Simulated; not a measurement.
# Te2Mo: a trial structure relaxed, part 3 of 3

Where does Te2Mo go from the start given, structure listed in a database for this formula (P6_3/mmc, No. 194)?

DFT PBE, scalar-relativistic, plane waves, PAW. Earlier steps stand in the parts before.

## Step 4: Changed: xc rpbe, pseudopotentials.kind nc, hubbard.sites [{species: Mo, l: d, u_eff: 3.0}], hubbard.double_counting fll

Input file input.yaml:

```yaml
crystal:
  lattice:
    - [3.5566644431, 0.0, 0.0]
    - [-1.7783322216, 3.0801617604, 0.0]
    - [0.0, 0.0, 15.3314096461]
  atoms:
    - { symbol: Te, position: [0.3333333333, 0.6666666667, 0.6320686744] }
    - { symbol: Te, position: [0.6666666667, 0.3333333333, 0.1320686744] }
    - { symbol: Te, position: [0.6666666667, 0.3333333333, 0.3679313256] }
    - { symbol: Te, position: [0.3333333333, 0.6666666667, 0.8679313256] }
    - { symbol: Mo, position: [0.3333333333, 0.6666666667, 0.25] }
    - { symbol: Mo, position: [0.6666666667, 0.3333333333, 0.75] }
basis:
  ecutwfc: 420
kpoints:
  mp_grid: { grid: [12, 12, 2] }
hamiltonian:
  xc: rpbe
  pseudopotentials: { kind: nc }
  hubbard: { sites: [{ species: Mo, l: d, u_eff: 3.0 }], double_counting: fll }
scf:
  occupations: { method: gaussian, width: 0.02 }
output:
  forces: true
  eigenvalues: true
  stress: true
```

Run with:

```
$ dft run input.yaml --threads 1 --pin off --max-ram 2560MiB --backend cpu --events-out ev --progress --plain --runs-dir out
```

What it wrote:

```text
Warning: basis.ecutwfc = 420 eV is below the records' recommended 1120 eV, and the density's cutoff is lower with it unless basis.ecutrho_ratio is high enough to keep the records' density cutoff: compare with a run at a higher cutoff
Warning: RAYON_NUM_THREADS=1 ignored (pool sized by the plan → 1); use --threads N
Engine: dft, x86_64-unknown-linux-gnu
Pseudopotentials: kind: nc
Pseudopotential: Te, nc, valence charge 16, recommended cutoff 1120 eV (normal), Te.nc.paw
Pseudopotential: Mo, nc, valence charge 14, recommended cutoff 1088.45545 eV (normal), Mo.nc.paw
Functional definition: RPBE
  parameter kappa = 0.804
  parameter beta = 0.06672455060314922
  exchange = rpbe_x(kappa = kappa, mu = beta*pi^2/3)
  correlation = pbe_c(beta = beta)
Crystal: 6 atoms, lattice volume = 167.957 Å³
Basis set: ecut = 420 eV, 3237 PW (Γ), exchange–correlation on 48×48×216 points (8 copies of the dense FFT grid, shifted against one another)
Bands: 56, of which v1, the nominal top of the filled ones, is band 46 counted from 1 (45 counted from 0)
Symmetry: 24 space group operations
Space group: P63/mmc (ITA 194), of the structure as read, at distance tolerance 5.5e-5 Å
k-points: 38 of 288
Non-local potential: Te, projectors of the file, l = 0: 3, l = 1: 3, l = 2: 2, l = 3: 2
Non-local potential: Mo, projectors of the file, l = 0: 2, l = 1: 2, l = 2: 2, l = 3: 1
Initial density: superposition of atomic densities (chi_scale 0.1, normalization cell, long waves of neutral atoms under a Hubbard term (reshape's long-wave potential 0.02 eV rms, cloud 2.92 Å wide))
Initial wavefunctions: pseudopotential atomic-orbital guess
Functional: x = rpbe, c = pbe(β = 0.06672455060314922)
SCF iter   1: F=—  HF=-15212.091399 eV  |F-HF|=—  |Δ(HF+E_count)|=         —  Δρ=4.59e-1  dr2=1.01e2  ethr=3.10e-3  ⟨swp⟩=16.7  Hψ=15710  notcnv=0
preconditioner: auto → Resta (q_TF=auto, 2.468 Å⁻¹)  ε∞=5.9  [insulator: Δε(μ)=1.036 eV  Ē_g=7.742 eV  σ=0.020 eV  W_gap=1.00  n_scr=54 (ndim 8)  ℏωp=17.2 eV  f_vac=0.089  D(μ)=0.00/eV (n_scr^D=0)  ε∞_Penn≈5.9]
SCF iter   2: F=—  HF=-15168.525975 eV  |F-HF|=—  |Δ(HF+E_count)|=    4.36e1  Δρ=2.22e-1  dr2=2.18e1  ethr=3.10e-3  ⟨swp⟩=6.0  Hψ=7239  notcnv=0  defer=102
SCF iter   3: F=—  HF=-15157.743761 eV  |F-HF|=—  |Δ(HF+E_count)|=    1.08e1  Δρ=3.22e-2  dr2=3.70e0  ethr=3.10e-3  ⟨swp⟩=5.3  Hψ=5483  notcnv=0  defer=102
SCF iter   4: F=—  HF=-15157.293404 eV  |F-HF|=—  |Δ(HF+E_count)|=   4.50e-1  Δρ=1.24e-2  dr2=1.40e-1  ethr=3.10e-3  ⟨swp⟩=3.8  Hψ=3626  notcnv=0  defer=102
SCF iter   5: F=—  HF=-15157.256252 eV  |F-HF|=—  |Δ(HF+E_count)|=   3.72e-2  Δρ=2.46e-3  dr2=1.36e-2  ethr=1.52e-4  ⟨swp⟩=4.3  Hψ=4238  notcnv=0  defer=102
SCF iter   6: F=—  HF=-15157.255277 eV  |F-HF|=—  |Δ(HF+E_count)|=   9.75e-4  Δρ=8.18e-4  dr2=5.16e-3  ethr=1.48e-5  ⟨swp⟩=3.8  Hψ=4644  notcnv=0  defer=102
SCF iter   7: F=—  HF=-15157.256221 eV  |F-HF|=—  |Δ(HF+E_count)|=   9.44e-4  Δρ=5.16e-4  dr2=8.43e-4  ethr=5.61e-6  ⟨swp⟩=3.1  Hψ=3583  notcnv=0  defer=102
SCF iter   8: F=—  HF=-15157.256347 eV  |F-HF|=—  |Δ(HF+E_count)|=   1.26e-4  Δρ=9.99e-5  dr2=1.82e-5  ethr=9.17e-7  ⟨swp⟩=3.0  Hψ=3218  notcnv=0  defer=102
SCF iter   9: F=—  HF=-15157.256370 eV  |F-HF|=—  |Δ(HF+E_count)|=   2.27e-5  Δρ=3.04e-5  dr2=2.31e-6  ethr=1.98e-8  ⟨swp⟩=3.5  Hψ=4436  notcnv=0  defer=102
SCF iter  10: F=—  HF=-15157.256373 eV  |F-HF|=—  |Δ(HF+E_count)|=   3.44e-6  Δρ=6.87e-6  dr2=1.71e-7  ethr=2.51e-9  ⟨swp⟩=3.9  Hψ=4555  notcnv=0  defer=102
SCF iter  11: F=-15157.256373 eV  HF=-15157.256373 eV  |F-HF|=3.38e-8  |Δ(HF+E_count)|=   2.87e-7  Δρ=2.47e-6  dr2=1.87e-8  ethr=1.09e-10  ⟨swp⟩=23.2  Hψ=13481  notcnv=0
SCF 1 converged in 11 iterations: F = -15157.256373 eV  dr2 = 1.87e-8
SCF converged after 11 iterations
Free energy (F): -15157.256373 eV
Harris-Foulkes:  -15157.256373 eV  (|F-HF|=3.38e-8)
Internal energy: -15157.256373 eV  (E = F + TS)
E sigma→0 (E₀):  -15157.256373 eV
Fermi energy:    11.277509 eV
--- Per-component energies (eV) ---
  E_band       = -1163.050996
  E_kinetic    = 7290.917040
  E_local      = -12857.357473  (includes V_loc(G=0)·N_el)
  E_nonlocal   = -2326.545271
  E_hartree    = 4460.802972
  E_xc         = -3432.205945
  E_vxc        = -2190.340617  (∫ρ·V_xc dr)
  E_hubbard    = 7.426338  (on-site DFT+U / exact-exchange correction)
  E_vhub       = -1.337859  (the Hubbard potential's part of the band-sum identity)
  E_ewald      = -8300.294035
  E_smearing   = -0.000000  (= −TS)
  E_closure    = 0.000000  (closes the sum)
  Σ components = -15157.256373   (vs F -15157.256373, Δ=0.00e0)
--- Forces (eV/Å), atoms counted from 1 ---
  atom   1  Te    -0.00000000    -0.00000000    -0.41872560
  atom   2  Te     0.00000000    -0.00000000    -0.41872560
  atom   3  Te     0.00000000     0.00000000     0.41872560
  atom   4  Te    -0.00000000    -0.00000000     0.41872560
  atom   5  Mo     0.00000000     0.00000000    -0.00000000
  atom   6  Mo    -0.00000000     0.00000000     0.00000000
  max |Σ_I F_I| component: 7.40e-17 eV/Å
--- Stress (GPa, compression-positive) ---
        0.334740      -0.000000      -0.000000
       -0.000000       0.334740      -0.000000
       -0.000000      -0.000000       3.004691
  P = ⅓ Tr σ = 1.2247 GPa (12.247 kbar)
--- Band table (eV; the first three rows and the last of 38) ---
  k-point 0: bands = ["-49.2420", "-49.2115", "-24.0484", "-24.0406", "-23.9916", "-23.9916", "-23.9798", "-23.9798", "-22.9780", "-22.9780", "-22.6007", "-22.5894", "-22.3033", "-22.3033", "-22.2195", "-22.2195", "-22.2148", "-22.2148", "-22.2099", "-22.2099", "-22.1585", "-21.9005", "-21.9005", "-21.8787", "-21.8787", "-21.7472", "-21.7472", "-21.2308", "-2.7877", "-2.7122", "-2.0700", "-1.9571", "5.6257", "6.1276", "8.5184", "9.1676", "9.1676", "9.1823", "9.1823", "9.8070", "10.0428", "10.0428", "10.0564", "10.0564", "10.0682", "10.6348", "13.8252", "13.8252", "13.8615", "13.8615", "14.0042", "14.0042", "14.0666", "14.0666", "15.4747", "16.6787"]
  k-point 1: bands = ["-49.2502", "-49.2502", "-24.0445", "-24.0445", "-24.0149", "-24.0149", "-24.0149", "-24.0149", "-23.2560", "-23.2560", "-23.2560", "-23.2560", "-22.6214", "-22.6214", "-22.3364", "-22.3364", "-22.3364", "-22.3364", "-22.1515", "-22.1515", "-22.1515", "-22.1515", "-21.8359", "-21.8359", "-21.8359", "-21.8359", "-21.7035", "-21.7035", "-2.7528", "-2.7528", "-2.0101", "-2.0101", "5.8669", "5.8669", "9.0334", "9.0334", "9.1622", "9.1622", "9.1622", "9.1622", "10.0249", "10.0249", "10.0249", "10.0249", "10.4612", "10.4612", "13.8577", "13.8577", "13.8577", "13.8577", "14.0161", "14.0161", "14.0161", "14.0161", "16.0382", "16.0382"]
  k-point 2: bands = ["-49.2552", "-49.2251", "-24.0510", "-24.0428", "-24.0089", "-24.0011", "-23.9992", "-23.9908", "-23.1498", "-23.0094", "-22.6719", "-22.6037", "-22.4966", "-22.4964", "-22.4565", "-22.4442", "-22.3079", "-22.1647", "-22.1475", "-22.1039", "-22.0672", "-22.0189", "-21.9960", "-21.9543", "-21.9411", "-21.8820", "-21.7409", "-21.6477", "-2.7076", "-2.6289", "-2.0119", "-1.9006", "5.7529", "6.2357", "8.4210", "8.9511", "8.9534", "9.2287", "9.2488", "9.3860", "9.9008", "9.9325", "10.0307", "10.0782", "10.2987", "10.5400", "13.4113", "13.4191", "13.4558", "13.5752", "13.8211", "13.8913", "13.9178", "13.9525", "15.9993", "17.1619"]
  k-point 37: bands = ["-49.2542", "-49.2542", "-24.1012", "-24.1012", "-24.0725", "-24.0725", "-24.0575", "-24.0575", "-23.1758", "-23.1758", "-22.9444", "-22.9444", "-22.8428", "-22.8428", "-22.8141", "-22.8141", "-22.7261", "-22.7261", "-22.4557", "-22.4557", "-21.9910", "-21.9910", "-21.9201", "-21.9201", "-21.8472", "-21.8472", "-21.8451", "-21.8451", "-0.9508", "-0.9508", "-0.7796", "-0.7796", "6.4412", "6.4412", "6.6357", "6.6357", "7.1788", "7.1788", "7.6896", "7.6896", "8.0128", "8.0128", "9.0047", "9.0047", "10.7546", "10.7546", "11.7891", "11.7891", "12.9406", "12.9406", "13.2575", "13.2575", "14.5961", "14.5961", "16.3456", "16.3456"]
Occupation matrices written to <dir>
```

It took 18 s on 1 thread of Intel Xeon 6975P-C (Granite Rapids), shared host; peak memory 0.7 GiB.

```tsv
run	ending	energy change	pressure (GPa)	gap (eV)	force (eV/Å)	cycles	time
step 3	converged	-	0.0	1.02	0.00	-	79 s
variant	converged	not comparable	1.2	1.00	0.42	11	18 s
```

A change of functional and potentials puts the total energy on another scale; the pressure goes from 0.0 to 1.2 GPa and the largest force goes from 0.00 to 0.42 eV/Å. The Hubbard U changed too. The cutoff is far under what these potentials recommend, so these values carry a basis error that can be large.

## Step 5: Results

This closing draws on all 3 parts. Changes of volume or cell count from the first structure of part 1.

Formation energies count from the elements, computed with the same settings in runs not shown here.

```
                          quantity                                                                        value
                              cell  a = 3.557 Å, b = 3.557 Å, c = 15.331 Å, α = 90.00°, β = 90.00°, γ = 120.00°
                       space group                                                           P6_3/mmc (No. 194)
                            volume                                                                27.99 Å³/atom
                   gap on the mesh                                                                      1.02 eV
formation energy from the elements                                                               -0.267 eV/atom
```

**Reading.** The space group stayed P6_3/mmc, and from the first guess the volume went from 26.88 to 27.99 Å³/atom. With -0.27 eV/atom it lies under the elements, which doesn't yet make it stable against other compounds of them. Spin-orbit coupling is left out, which matters for the bands of Te. Layers here are held mostly by dispersion, which this level lacks, so their spacing and the stiffness across them are unreliable there.
